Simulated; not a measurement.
# W3N4: Cl on a N site, part 2 of 3

Aim: put Cl on a N site into a supercell of W3N4, relax it, and see where its spin, its levels and any extra charge sit.

DFT PBE, scalar-relativistic, plane waves, PAW. Earlier steps stand in the parts before.

### Step 4. The neutral defect

Input file input.yaml:

```yaml
crystal:
  lattice:
    - [8.244, 0.0, 0.0]
    - [0.0, 8.244, 0.0]
    - [0.0, 0.0, 8.244]
  atoms:
    - { symbol: W, position: [0.2400285409, 0.2681479367, -0.0359583196], spin: 0.2 }
    - { symbol: W, position: [0.2580064577, 0.2609856874, 0.490067822], spin: 0.2 }
    - { symbol: W, position: [0.2361429525, 0.7612194072, -0.0192391438] }
    - { symbol: W, position: [0.2653036364, 0.7561987339, 0.4848980248] }
    - { symbol: W, position: [0.7375804413, 0.2409416063, -0.016962097] }
    - { symbol: W, position: [0.7534565584, 0.2404558617, 0.4891427588] }
    - { symbol: W, position: [0.7370482558, 0.7407652998, -0.0163741331] }
    - { symbol: W, position: [0.7652432186, 0.7402712263, 0.4847068791] }
    - { symbol: W, position: [-0.0369697741, 0.2394163139, 0.2682738924], spin: 0.2 }
    - { symbol: W, position: [0.0185639279, 0.2662613116, 0.7562582786] }
    - { symbol: W, position: [-0.0212744603, 0.7369275099, 0.260581841] }
    - { symbol: W, position: [0.0199184902, 0.7659591466, 0.7598591097] }
    - { symbol: W, position: [0.4864830136, 0.259184533, 0.2649365296], spin: 0.2 }
    - { symbol: W, position: [0.5214817895, 0.2355126345, 0.761272435] }
    - { symbol: W, position: [0.4841408379, 0.7551790608, 0.2605570024] }
    - { symbol: W, position: [0.5214483851, 0.7364759844, 0.761739425] }
    - { symbol: W, position: [0.2672946555, -0.0317227531, 0.2621431714], spin: 0.2 }
    - { symbol: W, position: [0.2390864226, -0.0191919119, 0.7571567567] }
    - { symbol: W, position: [0.2644130181, 0.489332025, 0.2568690137], spin: 0.2 }
    - { symbol: W, position: [0.2399491326, 0.4865112989, 0.750327937] }
    - { symbol: W, position: [0.7567218816, 0.0174102052, 0.2589560307] }
    - { symbol: W, position: [0.73989252, 0.0184968598, 0.7589169973] }
    - { symbol: W, position: [0.7603102678, 0.5202160787, 0.25929039] }
    - { symbol: W, position: [0.73931948, 0.5201861746, 0.7602950656] }
    - { symbol: Cl, position: [0.2206442743, 0.2266859982, 0.2195084838], spin: 0.2 }
    - { symbol: "N", position: [0.2736497256, 0.2317307386, 0.7272924487] }
    - { symbol: "N", position: [0.2274459315, 0.7304865988, 0.2306090069] }
    - { symbol: "N", position: [0.2727556549, 0.7345462188, 0.7326961266] }
    - { symbol: "N", position: [0.7248223453, 0.2700430352, 0.2319780568] }
    - { symbol: "N", position: [0.7717292277, 0.2692906987, 0.7345133896] }
    - { symbol: "N", position: [0.7303569302, 0.7689914594, 0.2332940606] }
    - { symbol: "N", position: [0.7716896302, 0.7683216068, 0.7336615984] }
    - { symbol: "N", position: [0.247997642, 0.0064779296, 0.0060794648] }
    - { symbol: "N", position: [0.2563757054, 0.0046554872, 0.5056054673] }
    - { symbol: "N", position: [0.2472027295, 0.5077946784, 0.0035595241] }
    - { symbol: "N", position: [0.2553240108, 0.5075191784, 0.5050783132] }
    - { symbol: "N", position: [0.7443711778, -0.0052414195, 0.0085825325] }
    - { symbol: "N", position: [0.7515478588, -0.0070654236, 0.50872442] }
    - { symbol: "N", position: [0.7455367543, 0.4945739694, 0.0082231771] }
    - { symbol: "N", position: [0.7536866363, 0.4941088011, 0.5078157131] }
    - { symbol: "N", position: [-0.0065392429, 0.2569065605, 0.0028890823] }
    - { symbol: "N", position: [0.0036600521, 0.2483591625, 0.5063477166] }
    - { symbol: "N", position: [-0.008794842, 0.7553686505, 0.0075664769] }
    - { symbol: "N", position: [0.0106065274, 0.7473823259, 0.5071106409] }
    - { symbol: "N", position: [0.4922045529, 0.2476625576, 0.0086718064] }
    - { symbol: "N", position: [0.5050807307, 0.2532895796, 0.5110163193] }
    - { symbol: "N", position: [0.4911055137, 0.7454678765, 0.0090157335] }
    - { symbol: "N", position: [0.510338382, 0.750329934, 0.5090887829] }
    - { symbol: "N", position: [0.0030296991, -0.0045831012, 0.2575518333] }
    - { symbol: "N", position: [-0.0062575711, 0.0102216048, 0.7531456582] }
    - { symbol: "N", position: [0.0076881293, 0.4933113112, 0.2550894016] }
    - { symbol: "N", position: [-0.006908664, 0.5105552766, 0.7517467891] }
    - { symbol: "N", position: [0.5057280828, 0.0033382042, 0.2577381254] }
    - { symbol: "N", position: [0.4937783334, -0.0081534174, 0.7553867207] }
    - { symbol: "N", position: [0.5099994418, 0.5045489632, 0.257570245] }
    - { symbol: "N", position: [0.4935995986, 0.4920087313, 0.7541904522] }
magnetization:
  spin_polarized: true
basis:
  ecutwfc: 420
  fft_grid_basis: typed
kpoints:
  mp_grid: { grid: [2, 2, 2] }
hamiltonian:
  xc: pbe
  pseudopotentials: { kind: paw }
scf:
  occupations: { method: gaussian, width: 0.05 }
output:
  forces: true
  stress: false
  eigenvalues: true
  bader: true
  write_density: true
  volumetric_format: npy
  populations: true
```

Command:

```console
$ dft run input.yaml --threads 8 --pin off --max-ram 16384MiB --backend cpu --events-out ev --progress --plain --runs-dir out
```

Log:

```text
Warning: RAYON_NUM_THREADS=8 ignored (pool sized by the plan → 8); use --threads N
[... 10 set-up lines as earlier in the session ...]
Crystal: 56 atoms, lattice volume = 560.291 Å³
Basis set: ecut = 420 eV, 11019 PW (Γ), exchange–correlation on 120×120×120 points (8 copies of the dense FFT grid, shifted against one another)
Bands: 306, of which v1, the nominal top of the filled ones, is band 249 counted from 1 (248 counted from 0)
[... 2 set-up lines as earlier in the session ...]
Magnetic group: BNS 1.1 (UNI 1), of the structure as read, at distance tolerance 8.2e-5 Å
k-points: 8
[... 7 set-up lines as earlier in the session ...]
Initial density: superposition of atomic densities (chi_scale 0.1, normalization cell, long waves kept (reshape's long-wave potential 0.12 eV rms))
Starting moments: Σ|m| = 1.4 μB on 7 of 56 sites
[... 2 set-up lines as earlier in the session ...]
SCF iter   1: F=—  HF=-262260.446198 eV  |F-HF|=—  |Δ(HF+E_count)|=         —  Δρ=8.22e-2 (↑8.22e-2 ↓8.11e-2)  dr2=1.83e2  dr2_m=5.03e-2  M=0.076 μB ∫|m|=0.201 μB  β_m=0.30  ethr=3.10e-3  ⟨swp⟩=7.0  Hψ=18055  notcnv=0  defer=303
Mixer restart at iter 1: flushing history
preconditioner: auto → Kerker (q_TF=auto, 2.675 Å⁻¹)  [metal: Δε(μ)=0.007 eV  Ē_g=10.929 eV  σ=0.050 eV  W_gap=0.08  n_scr=178 (ndim 8)  ℏωp=27.4 eV  f_vac=0.000  D(μ)=12.92/eV (n_scr^D=80)]
spin=Collinear: Kerker preconditioning applied to the charge; magnetization (m = ρ↑ − ρ↓) channel mixes plain (no charge-response kernel on spin).
SCF iter   2: F=—  HF=-262227.466387 eV  |F-HF|=—  |Δ(HF+E_count)|=    3.30e1  Δρ=4.31e-2 (↑4.31e-2 ↓4.19e-2)  dr2=5.84e1  dr2_m=2.67e-2  M=0.019 μB ∫|m|=0.149 μB  β_m=0.45  ethr=3.10e-3  ⟨swp⟩=3.0  Hψ=8325  notcnv=0  defer=769
[... 12 lines left out ...]
SCF iter  15: F=—  HF=-262215.356666 eV  |F-HF|=—  |Δ(HF+E_count)|=   6.18e-8  Δρ=1.87e-6 (↑1.87e-6 ↓1.87e-6)  dr2=1.26e-7  dr2_m=1.51e-12  M=-0.000 μB ∫|m|=0.000 μB  β_m=0.93  ethr=1.23e-10  ⟨swp⟩=2.0  Hψ=7188  notcnv=0  defer=780
SCF iter  16: F=—  HF=-262215.356666 eV  |F-HF|=—  |Δ(HF+E_count)|=   2.28e-8  Δρ=7.72e-7 (↑7.72e-7 ↓7.70e-7)  dr2=2.77e-8  dr2_m=3.04e-13  M=-0.000 μB ∫|m|=0.000 μB  β_m=0.97  ethr=2.53e-11  ⟨swp⟩=2.0  Hψ=8804  notcnv=0  defer=780
SCF iter  17: F=-262215.356666 eV  HF=-262215.356666 eV  |F-HF|=1.45e-8  |Δ(HF+E_count)|=   3.03e-9  Δρ=6.47e-7 (↑6.46e-7 ↓6.47e-7)  dr2=1.83e-8  dr2_m=9.81e-15  M=-0.000 μB ∫|m|=0.000 μB  ethr=5.56e-12  ⟨swp⟩=12.1  Hψ=23065  notcnv=0
SCF 1 converged in 17 iterations: F = -262215.356666 eV  dr2 = 1.83e-8
WARN: the starting moments were not kept: the SCF closed with an absolute magnetisation of 4.9e-7 μB, where they sum to 1.4 μB in size (7 sites). That is at most 0.1 of that sum. Measured as dr2_m measures the in/out step, that magnetisation stands 4.8e-15 eV from none, at or under the dr2_threshold of 1.0e-7 eV: it is no larger than a step whose dr2_m would equal this threshold. The system may hold no moment; this SCF shows only that its start led to no more than that. To try another start: raise the starting moments (crystal.atoms[].spin, magnetization.per_species, magnetization.initial_magnetization, or on a non-collinear deck that types none of these the spinor_matrix: blocks that start its atoms; where the total moment is fixed, keep their sum and leave initial_magnetization as it is; typed ones take the place of any that the run laid by itself, positive ones on a crystal's lanthanoids without a Hubbard term where scf.initial_density.shell_occupations: [] is typed) or, if the notice of its spin-set hold's release reads "site moments contracting" or "site moments show no strong build", lengthen the hold (scf.mixing.spin_hold: { on: { confirm: 4 } }). Each may lead to a state that holds a moment. A second SCF, from the converged charge density, with the starting moments and any scf.initial_density.shell_occupations laid on it anew, would have followed, and was not run: the deck does not ask for one (magnetization.retry_lost_moments is false, the default). To let it run, set magnetization.retry_lost_moments: true and run the deck again, where that key's refused combinations let it; where memory then withholds it, that run's warning says so.
SCF converged after 17 iterations
Magnetization: -0.0000 μB (249.0000 up, 249.0000 down)
Absolute magnetization: 0.0000 μB (∫|ρ↑−ρ↓|, with the PAW one-centre terms)
Spin contamination: 0.0000 ħ² per cell (⟨S²⟩ above its minimum at these occupations)
Per-site moments (μB) at R_I (Å): [(1.4900811862209505e-9, 0.8225552722935613), (-1.816133196120573e-8, 0.814568104321284), (3.9797128659297385e-9, 0.8381570667264371), (3.129773093555261e-10, 0.8375660956162772), (-6.423738166950126e-9, 0.8392897538090665), (-2.692328322628484e-8, 0.8424562837277721), (1.281669012767593e-9, 0.8409621941688754), (-1.664386853504457e-9, 0.8382146949618129), (1.0675536014622972e-8, 0.8218738809205756), (-1.0308804168640504e-9, 0.8354030713722698), (5.42775883772835e-9, 0.8344965806287241), (3.894539890139133e-9, 0.8357190268073486), (1.2326557594258663e-8, 0.8190541948165938), (3.565049661509142e-9, 0.8342014731108823), (3.0817093302828414e-9, 0.8437204848146048), (5.945734999476361e-10, 0.8371180544828887), (3.825977474533229e-9, 0.8196848657196683), (-8.514322319622881e-9, 0.8404142085779414), (1.6031800423633032e-9, 0.8344538357473166), (-5.0870589852408654e-9, 0.838693615513846), (2.95075838058265e-9, 0.8409527490463004), (-4.207130558533102e-9, 0.841926310372569), (-1.5448038716787543e-9, 0.8463269001672584), (-7.82244898213884e-9, 0.8413396049854879), (-1.6198120058381269e-9, 0.8825858210926945), (-3.572645387235509e-10, 0.814568104321284), (-9.052278042172837e-10, 0.826901571921495), (3.2483038960362403e-10, 0.8462650129876267), (-1.4063429453370464e-9, 0.8190541948165938), (3.446165527516072e-10, 0.8424562837277721), (2.7373303750735956e-10, 0.8437204848146048), (-2.564497129439629e-10, 0.8488655757883183), (-6.507409247407973e-9, 0.8394393344596887), (-7.323100378392917e-9, 0.8379445146176919), (-7.602872380249378e-9, 0.8263207922366014), (-1.8970738464340537e-9, 0.838693615513846), (3.545685810811972e-9, 0.8419938282064717), (5.398988266494906e-9, 0.8443881145513745), (2.8674659011141608e-9, 0.8418738416890359), (7.183770253511195e-9, 0.8417107660969227), (-5.339375387192375e-9, 0.8436383752077722), (2.5230531711222568e-9, 0.8218738809205756), (-3.123215310734441e-9, 0.8381570667264371), (-1.7480701224898373e-9, 0.8382146949618129), (-6.358618497006349e-9, 0.8392897538090665), (9.508984438642189e-10, 0.839457106063475), (-5.363284841506731e-10, 0.8409621941688754), (2.745781133071602e-9, 0.8375660956162772), (-1.458012059090708e-8, 0.8409527490463004), (6.533525355570382e-9, 0.8357190268073486), (-7.321830799771319e-9, 0.8344965806287241), (9.825917842976897e-9, 0.8354030713722698), (-1.1114828246529444e-8, 0.8196848657196683), (3.6070842514414516e-9, 0.8342014731108823), (-1.1308290275958911e-8, 0.8367585133609747), (4.653010243309726e-9, 0.8371180544828887)]
Free energy (F): -262215.356666 eV
Harris-Foulkes:  -262215.356666 eV  (|F-HF|=1.45e-8)
Internal energy: -262215.347105 eV  (E = F + TS)
E sigma→0 (E₀):  -262215.351885 eV
Entropy (-TS):   -0.009561 eV (-0.171 meV/atom)
Fermi energy:    20.121953 eV
--- Per-component energies (eV) ---
  E_band       = -1575.369579
  E_kinetic    = 15269.355150
  E_local      = -22883.006899  (includes V_loc(G=0)·N_el)
  E_nonlocal   = 1453.540905
  E_hartree    = 8248.504158
  E_xc         = -8440.738961
  E_vxc        = -8307.463187  (∫ρ·V_xc dr)
  E_paw        = -210118.741101  (= ΣΔE_a)
  E_vpaw       = -3604.804879  (= ΣTr[D̂ρ^β])
  E_aug_tail   = 0.001892  (compensation charges beyond the density's cutoff)
  E_ewald      = -45744.262249
  E_smearing   = -0.009561  (= −TS)
  E_closure    = 0.000000  (closes the sum)
  Σ components = -262215.356666   (vs F -262215.356666, Δ=0.00e0)
--- Forces (eV/Å), atoms counted from 1 ---
  atom   1  W     -0.00224206     0.00098011     0.00676213
  atom   2  W      0.00367374     0.00121413     0.01496623
  atom   3  W      0.00026384    -0.00022071    -0.00152308
  atom   4  W      0.00108778     0.00086998     0.00357117
  atom   5  W     -0.00044244    -0.00290205     0.00179323
  atom   6  W     -0.00425378     0.00415827     0.00508008
  atom   7  W      0.00275783     0.00195862     0.00635156
  atom   8  W     -0.00213235     0.00167896    -0.00267161
  atom   9  W      0.00531148    -0.00116100     0.00430738
  atom  10  W      0.00754527    -0.00083920     0.00188063
  atom  11  W     -0.00669874     0.00133858     0.00082323
  atom  12  W      0.00297494     0.00082024    -0.00154424
  atom  13  W     -0.00139231     0.00428890    -0.00027873
  atom  14  W     -0.00293289    -0.00276809    -0.00611981
  atom  15  W      0.00417054    -0.00052368    -0.00017801
  atom  16  W      0.00040106     0.00076231    -0.00493857
  atom  17  W     -0.00187205    -0.00354449     0.00624775
  atom  18  W      0.00275520     0.00121257    -0.00722409
  atom  19  W      0.00188774    -0.00542616     0.00485268
  atom  20  W      0.00273697    -0.00347745    -0.00024186
  atom  21  W     -0.00024962     0.00002913     0.00148867
  atom  22  W     -0.00067297     0.00156682     0.00110244
  atom  23  W      0.00106055     0.00787229     0.00019431
  atom  24  W      0.00052328     0.00211317    -0.00066871
  atom  25  Cl    -0.00265304     0.00407574    -0.00283912
  atom  26  N     -0.00112626    -0.00260126    -0.01923164
  atom  27  N      0.00133537     0.00053933     0.00326201
  atom  28  N     -0.00069613    -0.00008051    -0.00493615
  atom  29  N     -0.00085540    -0.00190032     0.00120401
  atom  30  N     -0.00070286    -0.00090402    -0.00649801
  atom  31  N     -0.00172326    -0.00132554     0.00130131
  atom  32  N     -0.00170239     0.00091780    -0.00296124
  atom  33  N      0.00121293     0.00592814     0.00121384
  atom  34  N      0.00007855     0.00078149    -0.00079976
  atom  35  N     -0.00062574     0.00073164     0.00264391
  atom  36  N     -0.00051369    -0.00690285    -0.00177955
  atom  37  N     -0.00104931    -0.00101102    -0.00140893
  atom  38  N      0.00012711    -0.00281679    -0.00091730
  atom  39  N     -0.00169897     0.00358055    -0.00042907
  atom  40  N     -0.00057155    -0.00112496     0.00189257
  atom  41  N      0.00065760    -0.00051971     0.00259992
  atom  42  N      0.00397132    -0.00114197    -0.00546705
  atom  43  N     -0.00339449    -0.00179888     0.00196060
  atom  44  N      0.00169778     0.00037780     0.00067914
  atom  45  N     -0.00306363     0.00061645     0.00630176
  atom  46  N     -0.00509674    -0.00020033    -0.00397721
  atom  47  N      0.00046023    -0.00051032     0.00201835
  atom  48  N     -0.00276200    -0.00047332    -0.00234059
  atom  49  N      0.00500541     0.00010558     0.00158538
  atom  50  N      0.00121902     0.00011997    -0.00243623
  atom  51  N      0.00653513    -0.00421312     0.00070588
  atom  52  N     -0.00128656     0.00269871    -0.00243018
  atom  53  N     -0.00130966    -0.00140959    -0.00016781
  atom  54  N     -0.00088162    -0.00026639    -0.00092539
  atom  55  N     -0.00371257    -0.00216317    -0.00011726
  atom  56  N     -0.00117707     0.00084396    -0.00178309
  max |Σ_I F_I| component: 4.57e-5 eV/Å
--- Band table (eV; the first three rows and the last of 16) ---
[... 4 lines left out ...]
--- Löwdin populations: 56 sites ---
  site symbol       q [e]    m [muB]
     0      W     13.1587     0.0000
     1      W     13.1126    -0.0000
     2      W     12.9926     0.0000
     3      W     12.9858     0.0000
     4      W     13.0027    -0.0000
     5      W     12.9904    -0.0000
     6      W     12.9947     0.0000
     7      W     12.9872    -0.0000
     8      W     13.1533     0.0000
     9      W     12.9910    -0.0000
    10      W     12.9976     0.0000
    11      W     12.9921     0.0000
    12      W     13.1184     0.0000
    13      W     13.0106     0.0000
    14      W     12.9880     0.0000
    15      W     12.9965     0.0000
    16      W     13.1595     0.0000
    17      W     13.0157    -0.0000
    18      W     13.1263     0.0000
    19      W     13.0007    -0.0000
    20      W     13.0033     0.0000
    21      W     13.0039    -0.0000
    22      W     13.0184    -0.0000
    23      W     13.0031    -0.0000
    24     Cl      6.4015    -0.0000
    25      N      5.6325    -0.0000
    26      N      5.6514    -0.0000
    27      N      5.6535     0.0000
    28      N      5.6379    -0.0000
    29      N      5.6524     0.0000
    30      N      5.6541     0.0000
    31      N      5.6612    -0.0000
    32      N      5.7218    -0.0000
    33      N      5.6972    -0.0000
    34      N      5.6951    -0.0000
    35      N      5.6739    -0.0000
    36      N      5.7006     0.0000
    37      N      5.7012     0.0000
    38      N      5.6983     0.0000
    39      N      5.7038     0.0000
    40      N      5.7227    -0.0000
    41      N      5.6880     0.0000
    42      N      5.7076    -0.0000
    43      N      5.7070    -0.0000
    44      N      5.7123    -0.0000
    45      N      5.6830     0.0000
    46      N      5.7093    -0.0000
    47      N      5.7068     0.0000
    48      N      5.7208    -0.0000
    49      N      5.7041     0.0000
    50      N      5.7109    -0.0000
    51      N      5.7064     0.0000
    52      N      5.6860    -0.0000
    53      N      5.7021     0.0000
    54      N      5.6814    -0.0000
    55      N      5.7078     0.0000
  spilling = 0.004829 (of n_electrons = 498.000000)
--- Bader charges: 56 sites ---
  site symbol  charge [e]  shift [e]    m [muB]
     0      W      1.7854     0.0001     0.0000
     1      W      1.8662     0.0009     0.0000
     2      W      1.9161     0.0008     0.0000
     3      W      1.9282     0.0008     0.0000
     4      W      1.9128     0.0008     0.0000
     5      W      1.9248     0.0010     0.0000
     6      W      1.9114     0.0009     0.0000
     7      W      1.9229     0.0009     0.0000
     8      W      1.7728     0.0001     0.0000
     9      W      1.9150     0.0008     0.0000
    10      W      1.9007     0.0008     0.0000
    11      W      1.9011     0.0010     0.0000
    12      W      1.8564     0.0008     0.0000
    13      W      1.8828     0.0008     0.0000
    14      W      1.9155     0.0011     0.0000
    15      W      1.8992     0.0009     0.0000
    16      W      1.7874     0.0002     0.0000
    17      W      1.8900     0.0009     0.0000
    18      W      1.8625     0.0011     0.0000
    19      W      1.9057     0.0011     0.0000
    20      W      1.9181     0.0009     0.0000
    21      W      1.9039     0.0010     0.0000
    22      W      1.8895     0.0009     0.0000
    23      W      1.9014     0.0009     0.0000
    24     Cl     -0.9675     0.0045     0.0000
    25      N     -1.5629     0.0005     0.0000
    26      N     -1.5713     0.0010     0.0000
    27      N     -1.5866     0.0012     0.0000
    28      N     -1.5708     0.0007     0.0000
    29      N     -1.5834     0.0013     0.0000
    30      N     -1.5858     0.0013     0.0000
    31      N     -1.5816     0.0015     0.0000
    32      N     -1.3599     0.0007     0.0000
    33      N     -1.3828     0.0004     0.0000
    34      N     -1.3775     0.0003     0.0000
    35      N     -1.3989     0.0001     0.0000
    36      N     -1.3970     0.0004     0.0000
    37      N     -1.3953     0.0004     0.0000
    38      N     -1.3940     0.0004     0.0000
    39      N     -1.3954     0.0005     0.0000
    40      N     -1.3527     0.0007     0.0000
    41      N     -1.3863     0.0001     0.0000
    42      N     -1.3929     0.0004     0.0000
    43      N     -1.3962     0.0003     0.0000
    44      N     -1.3792     0.0005     0.0000
    45      N     -1.3906     0.0000     0.0000
    46      N     -1.3959     0.0004     0.0000
    47      N     -1.3906     0.0004     0.0000
    48      N     -1.3582     0.0006     0.0000
    49      N     -1.3929     0.0003     0.0000
    50      N     -1.3776     0.0004     0.0000
    51      N     -1.3925     0.0003     0.0000
    52      N     -1.3848     0.0002     0.0000
    53      N     -1.3870     0.0003     0.0000
    54      N     -1.3899     0.0000     0.0000
    55      N     -1.3915     0.0003     0.0000
  estimated error of the sums over rays = 6.9e-4 e
```

Run time: 4.7 min. Hardware: 8 threads of Intel Xeon Platinum 8259CL at 2.50GHz (Skylake/Cascade Lake), shared host; peak memory 6.4 GiB.

Density of the defect cell less that of the perfect one in a lattice plane of the grid's cell (edges 8.24 and 8.24 Å, at 0.241 of the third edge), which holds W and Cl and N.

Ten even steps from ' ' (-2.88 e/Å³) to '@' (3.05 e/Å³):
```
======++##**++++==============++##**++++========
====++++**%%%%##++==========++++******++========
==++++++++++++++========++****++++==============
==++**++==::--======----++**%%++==----======----
**++**++--::==++**==::--++==##++--::--++++==::--
--==++++====++##**++--::--==**++==--==**++==--::
============++**++====----==========++++++======
++++====================++++====================
++++++==--::----======++++++++====------======++
==++++==--==++==++++========++==========++======
============++++**++====--======++++++**++++====
==========++++++++++============++++++++++++++++
**================++++****++============++++####
++::--==++--::--==++##**++==========::::==##@@**
**....++++....::==++**++++----==++++--::==##%%==
::  --++**::::======++----::--++****==--==++**==
----==++******++========----====++++++==========
============----======++++==========----========
========--      ::==++++++========--::::--==++++
============**--::==++++======++**==++==--==++++
```
Columns run along the first of these edges and rows up along the second, over one cell in 24 and 20 even steps from the bottom left corner. Atoms in the plane (fractional): W at (0.74, 0.98), W at (0.75, 0.49), W at (0.96, 0.27), W at (0.49, 0.26), W at (0.52, 0.76), Cl at (0.22, 0.22), N at (0.27, 0.73), N at (0.99, 0.00), N at (0.00, 0.51), N at (0.49, 0.01), N at (0.51, 0.51).

(Part 2 of 3 ends here.)
